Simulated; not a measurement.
# Te: single points about a listed cell

How do energy, forces, pressure and gap of Te change under moves of single atoms, random distortions, further strains and shifts, distortions that keep the symmetry? Each case is one self-consistent run.

Computed with an electronic-structure code (DFT PBEsol, scalar-relativistic, plane waves, PAW, unless a step's input says otherwise).

1 further run of the same task is left out (set aside as unsound or not needed).

### 1 The system as given

It takes space group P3_121 (No. 152, trigonal). Conventional cell: a = 4.458 Å, b = 4.458 Å, c = 5.925 Å, α = 90.00°, β = 90.00°, γ = 120.00°. Around Te (site symmetry 2) lie 2 Te at 2.79 Å.

Coordinates:

```cif
data_structure
_symmetry_space_group_name_H-M 'P 1'
_symmetry_Int_Tables_number 1
_cell_length_a 4.4580
_cell_length_b 4.4580
_cell_length_c 5.9250
_cell_angle_alpha 90.000
_cell_angle_beta 90.000
_cell_angle_gamma 120.000
_cell_volume 101.98
loop_
_atom_site_label
_atom_site_type_symbol
_atom_site_fract_x
_atom_site_fract_y
_atom_site_fract_z
_atom_site_occupancy
Te1 Te 0.74500 0.00000 0.33333 1
Te2 Te 0.00000 0.74500 0.66667 1
Te3 Te 0.25500 0.25500 0.00000 1
```

The structure comes from the Crystallography Open Database.

### 2 A change within the space group

Against the listed cell: strain xx, yy, zz, yz, xz, xy = +5.1, +5.1, -3.9, +0.0, +0.0, +0.0 %; atoms moved by 0.25 Å root mean square, at most 0.25 Å.

Input file input.yaml:

```yaml
crystal:
  lattice:
    - [4.685981551, 0.0, 0.0]
    - [-2.3429907756, 4.0581790649, 0.0]
    - [0.0, 0.0, 5.6947545]
  atoms:
    - { symbol: Te, position: [0.801078966, 0.0, 0.3333333333] }
    - { symbol: Te, position: [0.0, 0.801078966, 0.6666666667] }
    - { symbol: Te, position: [0.198921034, 0.198921034, 0.0] }
basis:
  ecutwfc: 420
kpoints:
  mp_grid: { grid: [9, 9, 6] }
hamiltonian:
  xc: pbesol
scf:
  occupations: { method: gaussian, width: 0.05 }
output:
  forces: true
  stress: true
  eigenvalues: true
```

Run with:

```
> dft run input.yaml --threads 1 --pin off --max-ram 1331MiB --backend cpu --events-out ev --progress --plain --runs-dir out
```

The log of the run (excerpt; [...] marks lines left out):

```text
Warning: RAYON_NUM_THREADS=1 ignored (pool sized by the plan → 1); use --threads N
[...]
Pseudopotentials: kind: paw
Pseudopotential: Te, paw, valence charge 16, recommended cutoff 420 eV (normal), Te.paw
Functional definition: PBEsol
[...]
Crystal: 3 atoms, lattice volume = 108.295 Å³
Basis set: ecut = 420 eV, 2149 PW (Γ), exchange–correlation on 64×64×80 points (8 copies of the dense FFT grid, shifted against one another)
Bands: 29, of which v1, the nominal top of the filled ones, is band 24 counted from 1 (23 counted from 0)
Symmetry: 6 space group operations
Space group: P3121 (ITA 152), of the structure as read, at distance tolerance 4.8e-5 Å
k-points: 62 of 486 (time reversal used)
[...]
SCF iter   1: F=—  HF=-20702.750420 eV  |F-HF|=—  |Δ(HF+E_count)|=         —  Δρ=2.48e-3  dr2=4.57e-3  ethr=1.77e-3  ⟨swp⟩=7.3  Hψ=8485  notcnv=0
[...]
SCF iter   6: F=-20702.753862 eV  HF=-20702.753862 eV  |F-HF|=4.69e-8  |Δ(HF+E_count)|=   1.61e-6  Δρ=6.90e-6  dr2=6.69e-8  ethr=2.08e-10  ⟨swp⟩=9.5  Hψ=9764  notcnv=0
[...]
SCF converged after 6 iterations
Free energy (F): -20702.753862 eV
[...]
E sigma→0 (E₀):  -20702.753718 eV
Entropy (-TS):   -0.000289 eV (-0.096 meV/atom)
Fermi energy:    7.938641 eV
[...]
--- Forces (eV/Å), atoms counted from 1 ---
  atom   1  Te    -4.75695296    -0.00000000    -0.00000000
  atom   2  Te     2.37847648    -4.11964211     0.00000000
  atom   3  Te     2.37847648     4.11964211     0.00000000
[...]
--- Stress (GPa, compression-positive) ---
        9.080003      -0.000000       0.000000
       -0.000000       9.080003      -0.000000
        0.000000      -0.000000      22.025931
  P = ⅓ Tr σ = 13.3953 GPa (133.953 kbar)
--- Band table (eV; the first three rows and the last of 62) ---
[...]
```

It took 19 s on 1 thread of an Arm CPU, shared host; peak memory 0.4 GiB.

### 3 Variant: mp_grid.grid [7, 7, 5]

Changes to input.yaml since step 2:

```diff
@@ -12,3 +12,3 @@
 kpoints:
-  mp_grid: { grid: [9, 9, 6] }
+  mp_grid: { grid: [7, 7, 5] }
 hamiltonian:
@@ -19,3 +19,3 @@
   forces: true
+  eigenvalues: true
   stress: true
-  eigenvalues: true
```

Run with:

```
> dft run input.yaml --threads 1 --pin off --max-ram 1331MiB --backend cpu --events-out ev --progress --plain --runs-dir out
```

The log of the run (excerpt; [...] marks lines left out):

```text
Warning: RAYON_NUM_THREADS=1 ignored (pool sized by the plan → 1); use --threads N
[...]
[... 3 set-up lines as earlier in the session ...]
[...]
Crystal: 3 atoms, lattice volume = 108.295 Å³
Basis set: ecut = 420 eV, 2149 PW (Γ), exchange–correlation on 64×64×80 points (8 copies of the dense FFT grid, shifted against one another)
Bands: 29, of which v1, the nominal top of the filled ones, is band 24 counted from 1 (23 counted from 0)
[... 2 set-up lines as earlier in the session ...]
k-points: 32 of 245 (time reversal used)
[...]
SCF iter   1: F=—  HF=-20702.748147 eV  |F-HF|=—  |Δ(HF+E_count)|=         —  Δρ=2.51e-3  dr2=4.94e-3  ethr=1.77e-3  ⟨swp⟩=7.3  Hψ=4420  notcnv=0
[...]
SCF iter   6: F=-20702.751392 eV  HF=-20702.751392 eV  |F-HF|=3.87e-8  |Δ(HF+E_count)|=   1.56e-6  Δρ=6.75e-6  dr2=6.77e-8  ethr=2.08e-10  ⟨swp⟩=6.1  Hψ=4556  notcnv=0
[...]
SCF converged after 6 iterations
Free energy (F): -20702.751392 eV
[...]
E sigma→0 (E₀):  -20702.751392 eV
Fermi energy:    8.128993 eV
[...]
--- Forces (eV/Å), atoms counted from 1 ---
  atom   1  Te    -4.77907228    -0.00000000    -0.00000000
  atom   2  Te     2.38953614    -4.13879800     0.00000000
  atom   3  Te     2.38953614     4.13879800     0.00000000
[...]
--- Stress (GPa, compression-positive) ---
        9.128180      -0.000000       0.000000
       -0.000000       9.128180      -0.000000
        0.000000      -0.000000      21.966777
  P = ⅓ Tr σ = 13.4077 GPa (134.077 kbar)
--- Band table (eV; the first three rows and the last of 32) ---
[...]
```

Run time: 10 s. Hardware: 1 thread of an Arm CPU, shared host; peak memory 0.33 GiB.

```csv
run,ending,energy change,pressure (GPa),gap (eV),force (eV/Å),cycles,time
step 2,converged,0,13.4,0.05,4.76,6,19 s
variant,converged,+0.8 meV/atom,13.4,0.72,4.78,6,10 s
```

Changing the k-point mesh moves the energy by +0.8 meV/atom, and the gap on the mesh goes from 0.05 to 0.72 eV and the largest force goes from 4.76 to 4.78 eV/Å. Sampling errors of the energy have no fixed sign. A gap read on a mesh depends on which points the mesh holds, and a coarse mesh shifts the density too. Cost: 10 s against 19 s.

### 4 Random moves and strain, cell strained

What differs from the listed cell: strain xx, yy, zz, yz, xz, xy = -2.7, -1.3, -2.8, +0.8, -0.3, +0.5 %; atoms moved by 0.03 Å root mean square, at most 0.04 Å.

Input file input.yaml:

```yaml
crystal:
  lattice:
    - [4.3357165335, 0.0222899973, -0.0117691186]
    - [-2.1485545629, 3.8004099451, 0.0352261892]
    - [-0.015642, 0.04503, 5.7587445]
  atoms:
    - { symbol: Te, position: [0.7542678676, 0.0083921718, 0.3317940928] }
    - { symbol: Te, position: [-0.0055282645, 0.7384701651, 0.6684236287] }
    - { symbol: Te, position: [0.2512603969, 0.2531376631, -0.0002194093] }
basis:
  ecutwfc: 420
kpoints:
  mp_grid: { grid: [9, 9, 6] }
hamiltonian:
  xc: pbesol
scf:
  occupations: { method: gaussian, width: 0.05 }
output:
  forces: true
  stress: true
  eigenvalues: true
  write_density: true
  write_potential: true
  elf: true
  volumetric_format: npy
```

Run with:

```
> dft run input.yaml --threads 1 --pin off --max-ram 1331MiB --backend cpu --events-out ev --progress --plain --runs-dir out
```

The log of the run (excerpt; [...] marks lines left out):

```text
Warning: RAYON_NUM_THREADS=1 ignored (pool sized by the plan → 1); use --threads N
[...]
[... 3 set-up lines as earlier in the session ...]
[...]
Crystal: 3 atoms, lattice volume = 95.159 Å³
Basis set: ecut = 420 eV, 1865 PW (Γ), exchange–correlation on 60×60×80 points (8 copies of the dense FFT grid, shifted against one another)
Bands: 29, of which v1, the nominal top of the filled ones, is band 24 counted from 1 (23 counted from 0)
Symmetry: 1 space group operations
Space group: P1 (ITA 1), of the structure as read, at distance tolerance 4.6e-5 Å
k-points: 244 of 486 (time reversal used)
[...]
SCF iter   1: F=—  HF=-20704.282145 eV  |F-HF|=—  |Δ(HF+E_count)|=         —  Δρ=2.10e-3  dr2=2.98e-3  ethr=1.77e-3  ⟨swp⟩=7.5  Hψ=33705  notcnv=0
[...]
SCF iter   7: F=-20704.280393 eV  HF=-20704.280393 eV  |F-HF|=2.37e-9  |Δ(HF+E_count)|=   3.95e-9  Δρ=2.42e-6  dr2=6.68e-9  ethr=2.08e-10  ⟨swp⟩=13.4  Hψ=49921  notcnv=0
[...]
SCF converged after 7 iterations
Free energy (F): -20704.280393 eV
[...]
E sigma→0 (E₀):  -20704.280383 eV
Entropy (-TS):   -0.000021 eV (-0.007 meV/atom)
Fermi energy:    9.833130 eV
[...]
--- Forces (eV/Å), atoms counted from 1 ---
  atom   1  Te    -1.41200535    -0.11934181     0.13559844
  atom   2  Te     0.67811018    -0.76810771     0.17227312
  atom   3  Te     0.73389621     0.88745082    -0.30787199
[...]
--- Stress (GPa, compression-positive) ---
        5.203881      -0.067160      -0.074856
       -0.067160       3.271074      -1.865628
       -0.074856      -1.865628       7.894427
  P = ⅓ Tr σ = 5.4565 GPa (54.565 kbar)
--- Band table (eV; the first three rows and the last of 244) ---
[...]
```

Run time: 98 s. Hardware: 1 thread of an Arm CPU, shared host; peak memory 0.68 GiB.

Density in a lattice plane of the grid's cell (edges 4.34 and 5.76 Å, at 0.008 of the third edge), which holds Te.

Values in e/Å³, 12 rows by 10 columns:
```
 0.37  0.55  0.51  0.30  0.13  0.05  0.03  0.03  0.08  0.18
 0.32  0.45  0.40  0.24  0.10  0.04  0.02  0.03  0.07  0.16
 0.33  0.47  0.42  0.25  0.11  0.05  0.03  0.03  0.07  0.17
 0.36  0.50  0.46  0.28  0.13  0.06  0.04  0.06  0.10  0.19
 0.34  0.40  0.35  0.23  0.12  0.08  0.10  0.15  0.21  0.26
 0.34  0.25  0.19  0.13  0.11  0.16  0.34  0.57  0.62  0.48
 0.40  0.18  0.09  0.07  0.11  0.32  1.15  5.11  5.46  1.32
 0.45  0.16  0.07  0.06  0.13  0.44  2.80 13.13 13.93  3.30
 0.41  0.19  0.11  0.08  0.12  0.33  1.26  5.55  5.84  1.40
 0.37  0.29  0.23  0.16  0.12  0.18  0.36  0.59  0.63  0.50
 0.39  0.49  0.46  0.29  0.15  0.10  0.11  0.16  0.22  0.29
 0.42  0.66  0.63  0.37  0.16  0.07  0.04  0.06  0.11  0.22
```
Columns run along the first of these edges and rows up along the second, over one cell in 10 and 12 even steps from the bottom left corner. Atoms in the plane (fractional): Te at (0.75, 0.33).

ELF in the same plane.

Ten even steps from '0' (0.01) to '9' (0.68):
```
666678875200012456
777777753100002357
888887542100001357
888887542100001357
777778753100001356
666778874100012356
666789984110123456
666789973112345566
777899852246677788
887776433577776778
876543225887654567
664311137886310246
654200148874000025
664210147874100035
775432136886311356
877665334787655667
888888643467777788
777789963235666778
666789985212334566
556678986210112456
```
Columns run along the first of these edges and rows up along the second, over one cell in 18 and 20 even steps from the bottom left corner. Atoms in the plane (fractional): Te at (0.75, 0.33).

Both are smooth fields of the valence electrons: close to the nuclei they are not physical.

The highest ELF values outside the cores: 0.76 beside Te, off the lines to its neighbours, 1.3 Å from Te; 0.64 on the Te–Te line, 1.3 Å from Te.

Sizes of the forces (eV/Å): Te1 1.42, Te2 1.04, Te3 1.19.

### 5 A single atom displaced

What differs from the listed cell: atom 1 (Te) moved by 0.15 Å.

Input file input.yaml:

```yaml
crystal:
  lattice:
    - [4.4579994587, 0.0, 0.0]
    - [-2.2289997294, 3.8607407813, 0.0]
    - [0.0, 0.0, 5.925]
  atoms:
    - { symbol: Te, position: [0.7644263237, 0.0388526473, 0.3333333333] }
    - { symbol: Te, position: [0.0, 0.745, 0.6666666667] }
    - { symbol: Te, position: [0.255, 0.255, 0.0] }
basis:
  ecutwfc: 420
kpoints:
  mp_grid: { grid: [9, 9, 6] }
hamiltonian:
  xc: pbesol
scf:
  occupations: { method: gaussian, width: 0.05 }
output:
  forces: true
  stress: true
  eigenvalues: true
```

Run with:

```
> dft run input.yaml --threads 1 --pin off --max-ram 1331MiB --backend cpu --events-out ev --progress --plain --runs-dir out
```

The log of the run (excerpt; [...] marks lines left out):

```text
Warning: RAYON_NUM_THREADS=1 ignored (pool sized by the plan → 1); use --threads N
[...]
[... 3 set-up lines as earlier in the session ...]
[...]
Crystal: 3 atoms, lattice volume = 101.976 Å³
Basis set: ecut = 420 eV, 2017 PW (Γ), exchange–correlation on 60×60×80 points (8 copies of the dense FFT grid, shifted against one another)
Bands: 29, of which v1, the nominal top of the filled ones, is band 24 counted from 1 (23 counted from 0)
[... 1 set-up line as earlier in the session ...]
Space group: P1 (ITA 1), of the structure as read, at distance tolerance 4.7e-5 Å
k-points: 244 of 486 (time reversal used)
[...]
SCF iter   1: F=—  HF=-20704.419433 eV  |F-HF|=—  |Δ(HF+E_count)|=         —  Δρ=1.94e-3  dr2=3.34e-3  ethr=1.77e-3  ⟨swp⟩=7.6  Hψ=33307  notcnv=0
[...]
SCF iter   7: F=-20704.417407 eV  HF=-20704.417407 eV  |F-HF|=5.13e-9  |Δ(HF+E_count)|=   2.19e-8  Δρ=2.78e-6  dr2=1.10e-8  ethr=2.08e-10  ⟨swp⟩=9.3  Hψ=30907  notcnv=0
[...]
SCF converged after 7 iterations
Free energy (F): -20704.417407 eV
[...]
E sigma→0 (E₀):  -20704.417385 eV
Entropy (-TS):   -0.000043 eV (-0.014 meV/atom)
Fermi energy:    8.684244 eV
[...]
--- Forces (eV/Å), atoms counted from 1 ---
  atom   1  Te    -0.56239687    -0.39237076     0.22297471
  atom   2  Te     0.19372739    -0.28123703    -0.09928518
  atom   3  Te     0.36866780     0.67360832    -0.12368927
[...]
--- Stress (GPa, compression-positive) ---
        0.511636       0.599801      -1.047154
        0.599802       0.449945       0.118371
       -1.047154       0.118370       1.523764
  P = ⅓ Tr σ = 0.8284 GPa (8.284 kbar)
--- Band table (eV; the first three rows and the last of 244) ---
[...]
```

Run time: 72 s. Hardware: 1 thread of an Arm CPU, shared host; peak memory 0.71 GiB.

Sizes of the forces (eV/Å): Te1 0.72, Te2 0.36, Te3 0.78.

### 6 A change within the space group

Against the listed cell: strain xx, yy, zz, yz, xz, xy = -2.5, -2.5, -4.0, +0.0, +0.0, +0.0 %; atoms moved by 0.03 Å root mean square, at most 0.03 Å.

Input file input.yaml:

```yaml
crystal:
  lattice:
    - [4.3453458124, 0.0, 0.0]
    - [-2.1726729062, 3.7631798618, 0.0]
    - [0.0, 0.0, 5.68640025]
  atoms:
    - { symbol: Te, position: [0.7517294759, 0.0, 0.3333333333] }
    - { symbol: Te, position: [0.0, 0.7517294759, 0.6666666667] }
    - { symbol: Te, position: [0.2482705241, 0.2482705241, 0.0] }
basis:
  ecutwfc: 420
kpoints:
  mp_grid: { grid: [9, 9, 6] }
hamiltonian:
  xc: pbesol
scf:
  occupations: { method: gaussian, width: 0.05 }
output:
  forces: true
  stress: true
  eigenvalues: true
```

Run with:

```
> dft run input.yaml --threads 1 --pin off --max-ram 1331MiB --backend cpu --events-out ev --progress --plain --runs-dir out
```

The log of the run (excerpt; [...] marks lines left out):

```text
Warning: RAYON_NUM_THREADS=1 ignored (pool sized by the plan → 1); use --threads N
[...]
[... 3 set-up lines as earlier in the session ...]
[...]
Crystal: 3 atoms, lattice volume = 92.986 Å³
Basis set: ecut = 420 eV, 1837 PW (Γ), exchange–correlation on 60×60×80 points (8 copies of the dense FFT grid, shifted against one another)
Bands: 29, of which v1, the nominal top of the filled ones, is band 24 counted from 1 (23 counted from 0)
[... 1 set-up line as earlier in the session ...]
Space group: P3121 (ITA 152), of the structure as read, at distance tolerance 4.5e-5 Å
k-points: 62 of 486 (time reversal used)
[...]
SCF iter   1: F=—  HF=-20704.095573 eV  |F-HF|=—  |Δ(HF+E_count)|=         —  Δρ=2.17e-3  dr2=2.86e-3  ethr=1.77e-3  ⟨swp⟩=7.4  Hψ=8555  notcnv=0
[...]
SCF iter   6: F=-20704.094134 eV  HF=-20704.094134 eV  |F-HF|=2.15e-8  |Δ(HF+E_count)|=   8.65e-7  Δρ=1.02e-5  dr2=7.50e-8  ethr=2.08e-10  ⟨swp⟩=8.3  Hψ=9317  notcnv=0
[...]
SCF converged after 6 iterations
Free energy (F): -20704.094134 eV
[...]
E sigma→0 (E₀):  -20704.094129 eV
Entropy (-TS):   -0.000011 eV (-0.004 meV/atom)
Fermi energy:    10.213613 eV
[...]
--- Forces (eV/Å), atoms counted from 1 ---
  atom   1  Te    -1.74361219    -0.00000000    -0.00000000
  atom   2  Te     0.87180610    -1.51001245     0.00000000
  atom   3  Te     0.87180610     1.51001245     0.00000000
[...]
--- Stress (GPa, compression-positive) ---
        6.559485      -0.000000       0.000000
       -0.000000       6.559485       0.000000
        0.000000       0.000000      12.082717
  P = ⅓ Tr σ = 8.4006 GPa (84.006 kbar)
--- Band table (eV; the first three rows and the last of 62) ---
[...]
```

Wall time 17 s (1 thread of an Arm CPU, shared host); peak memory 0.38 GiB.

### 7 A change within the space group

What differs from the listed cell: strain xx, yy, zz, yz, xz, xy = +1.1, +1.1, -1.9, +0.0, +0.0, +0.0 %; atoms moved by 0.03 Å root mean square, at most 0.03 Å.

Input file input.yaml:

```yaml
crystal:
  lattice:
    - [4.5059229529, 0.0, 0.0]
    - [-2.2529614765, 3.9022437447, 0.0]
    - [0.0, 0.0, 5.81094375]
  atoms:
    - { symbol: Te, position: [0.7382705241, 0.0, 0.3333333333] }
    - { symbol: Te, position: [0.0, 0.7382705241, 0.6666666667] }
    - { symbol: Te, position: [0.2617294759, 0.2617294759, 0.0] }
basis:
  ecutwfc: 420
kpoints:
  mp_grid: { grid: [9, 9, 6] }
hamiltonian:
  xc: pbesol
scf:
  occupations: { method: gaussian, width: 0.05 }
output:
  forces: true
  stress: true
  eigenvalues: true
  populations: true
```

Run with:

```
> dft run input.yaml --threads 1 --pin off --max-ram 1331MiB --backend cpu --events-out ev --progress --plain --runs-dir out
```

The log of the run (excerpt; [...] marks lines left out):

```text
Warning: RAYON_NUM_THREADS=1 ignored (pool sized by the plan → 1); use --threads N
[...]
[... 3 set-up lines as earlier in the session ...]
[...]
Crystal: 3 atoms, lattice volume = 102.175 Å³
Basis set: ecut = 420 eV, 1993 PW (Γ), exchange–correlation on 64×64×80 points (8 copies of the dense FFT grid, shifted against one another)
Bands: 29, of which v1, the nominal top of the filled ones, is band 24 counted from 1 (23 counted from 0)
[... 1 set-up line as earlier in the session ...]
Space group: P3121 (ITA 152), of the structure as read, at distance tolerance 4.7e-5 Å
k-points: 62 of 486 (time reversal used)
[...]
SCF iter   1: F=—  HF=-20704.476297 eV  |F-HF|=—  |Δ(HF+E_count)|=         —  Δρ=1.84e-3  dr2=2.84e-3  ethr=1.77e-3  ⟨swp⟩=7.6  Hψ=8391  notcnv=0
[...]
SCF iter   7: F=-20704.474115 eV  HF=-20704.474115 eV  |F-HF|=5.57e-10  |Δ(HF+E_count)|=   5.18e-8  Δρ=2.07e-6  dr2=3.19e-9  ethr=2.08e-10  ⟨swp⟩=9.2  Hψ=7647  notcnv=0
[...]
SCF converged after 7 iterations
Free energy (F): -20704.474115 eV
[...]
E sigma→0 (E₀):  -20704.474115 eV
Entropy (-TS):   -0.000000 eV (-0.000 meV/atom)
Fermi energy:    8.737342 eV
[...]
--- Forces (eV/Å), atoms counted from 1 ---
  atom   1  Te    -0.33314529    -0.00000000     0.00000000
  atom   2  Te     0.16657264    -0.28851228    -0.00000000
  atom   3  Te     0.16657264     0.28851228     0.00000000
[...]
--- Stress (GPa, compression-positive) ---
       -0.224036       0.000000       0.000000
       -0.000000      -0.224036       0.000000
        0.000000       0.000000       1.035860
  P = ⅓ Tr σ = 0.1959 GPa (1.959 kbar)
--- Band table (eV; the first three rows and the last of 62) ---
[...]
--- Löwdin populations: 3 sites ---
  site symbol       q [e]
     0     Te     15.9505
     1     Te     15.9505
     2     Te     15.9505
  spilling = 0.003092 (of n_electrons = 48.000000)
```

It took 23 s on 1 thread of an Arm CPU, shared host; peak memory 0.38 GiB.

By site:

```csv
atom,Löwdin electrons
Te1,15.95
Te2,15.95
Te3,15.95
```

### 8 Results

```
step                                    case  energy (meV/atom)  pressure (GPa)  largest force (eV/Å)  gap on the mesh (eV)
   2         a change within the space group               +0.0            13.4                  4.76                  0.05
   4  random moves and strain, cell strained             -508.9             5.5                  1.42                  0.15
   5                 a single atom displaced             -554.6             0.8                  0.78                  0.13
   6         a change within the space group             -446.8             8.4                  1.74                  0.18
   7         a change within the space group             -573.5             0.2                  0.33                  0.31
```

Energies are counted from step 2, with the smearing taken to zero. 

**Reading.** Among the distorted cells of the listed formula and level the largest force, 4.76 eV/Å, comes in step 2, shared by 3 atoms. Among the distorted cells of the listed formula and level the gap runs from 0.05 eV to 0.31 eV. These runs have no spin-orbit coupling; with Te it would split and shift bands.

The gaps are Kohn-Sham values of a semilocal functional, not quasiparticle or optical gaps. Such gaps usually fall short of the measured ones; spin-orbit coupling, left out here, narrows gaps with Te, so the two errors partly cancel.
